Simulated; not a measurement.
# The series with 73 electrons, Ta to Ac¹⁶⁺

The task here is to estimate one member of a computed series from the others.

Method: Dirac Kohn-Sham, LDA (Slater exchange, Perdew-Wang correlation), spin-unpolarised, spherical densities, point nucleus; open shells fill j = l - 1/2 first. Code: a radial shooting solver on a logarithmic mesh, Libxc functionals.

## The atom as given

```
electrons     : 73
ions          : Ta, W⁺, Re²⁺, Os³⁺, Ir⁴⁺, Pt⁵⁺, Au⁶⁺, Hg⁷⁺, Tl⁸⁺, Pb⁹⁺, Bi¹⁰⁺, Po¹¹⁺, At¹²⁺, Rn¹³⁺, Fr¹⁴⁺, Ra¹⁵⁺, Ac¹⁶⁺
configuration : NIST ground configuration of each
```

The first run:

The run's settings:

```text
Z 73
configuration [Xe] 4f14 5d3 6s2
relativity Dirac
functional lda,pw
spin unpolarised
j_filling energy
nucleus point
c 137.035999084
```

Steps of the session up to this table: Ta, [Xe] 4f14 5d3 6s2; W⁺, [Xe] 4f14 5d4 6s1; Re²⁺, [Xe] 4f14 5d5; Os³⁺, [Xe] 4f14 5d5; Ir⁴⁺, [Xe] 4f14 5d5; Pt⁵⁺, [Xe] 4f14 5d5; Au⁶⁺, [Xe] 4f14 5d5; Hg⁷⁺, [Xe] 4f14 5d5; Tl⁸⁺, [Xe] 4f14 5d5; Pb⁹⁺, [Xe] 4f14 5d5; Bi¹⁰⁺, [Xe] 4f14 5d5; Po¹¹⁺, [Xe] 4f14 5d5; At¹²⁺, [Xe] 4f14 5d5; Rn¹³⁺, [Xe] 4f14 5d5; Fr¹⁴⁺, [Xe] 4f14 5d5; Ra¹⁵⁺, [Xe] 4f14 5d5; Ac¹⁶⁺, [Xe] 4f14 5d5.

One table of the session follows, with a row left open; its other results are not shown here.

| ion | E (hartree) | ε(5p3/2) (eV) | ε(4f5/2) (eV) | ε(4f7/2) (eV) | ε(5d3/2) (eV) |
| --- | --- | --- | --- | --- | --- |
| Ta | ? | ? | ? | ? | ? |
| W⁺ | -16156.1538 | -47.740 | -41.609 | -39.368 | -12.178 |
| Re²⁺ | -16707.2246 | -60.478 | -60.119 | -57.603 | -22.059 |
| Os³⁺ | -17269.9192 | -77.693 | -84.159 | -81.348 | -35.774 |
| Ir⁴⁺ | -17844.2710 | -96.821 | -110.93 | -107.80 | -51.398 |
| Pt⁵⁺ | -18430.3772 | -117.63 | -140.17 | -136.70 | -68.720 |
| Au⁶⁺ | -19028.3475 | -140.00 | -171.71 | -167.87 | -87.612 |
| Hg⁷⁺ | -19638.3013 | -163.83 | -205.44 | -201.21 | -107.99 |
| Tl⁸⁺ | -20260.3671 | -189.07 | -241.28 | -236.64 | -129.78 |
| Pb⁹⁺ | -20894.6820 | -215.67 | -279.17 | -274.09 | -152.96 |
| Bi¹⁰⁺ | -21541.3912 | -243.60 | -319.06 | -313.51 | -177.48 |
| Po¹¹⁺ | -22200.6483 | -272.85 | -360.91 | -354.86 | -203.32 |
| At¹²⁺ | -22872.6156 | -303.38 | -404.70 | -398.11 | -230.46 |
| Rn¹³⁺ | -23557.4639 | -335.19 | -450.38 | -443.23 | -258.87 |
| Fr¹⁴⁺ | -24255.3734 | -368.26 | -497.95 | -490.21 | -288.55 |
| Ra¹⁵⁺ | -24966.5338 | -402.58 | -547.38 | -539.01 | -319.49 |
| Ac¹⁶⁺ | -25691.1450 | -438.14 | -598.66 | -589.62 | -351.67 |

**Question.** Estimate the row for Ta.

As computed: E (hartree): -15616.6869; ε(5p3/2) (eV): -36.730; ε(4f5/2) (eV): -25.537; ε(4f7/2) (eV): -23.551; ε(5d3/2) (eV): -3.936. In the column «E (hartree)» it is the highest.

From Ta to Ac¹⁶⁺ the 5d3/2 level deepens by a factor 89.4 and shrinks by a factor 2.58. 4f5/2 drops below 5p3/2 between Re²⁺ and Os³⁺. 4f7/2 drops below 5p3/2 between Re²⁺ and Os³⁺. With rising charge the levels order more and more by their principal quantum number, as in hydrogen.

Time and hardware: 17 timed runs behind this took 0.22 to 0.26 s of wall time each (median 0.23 s), on one thread (processor not recorded).
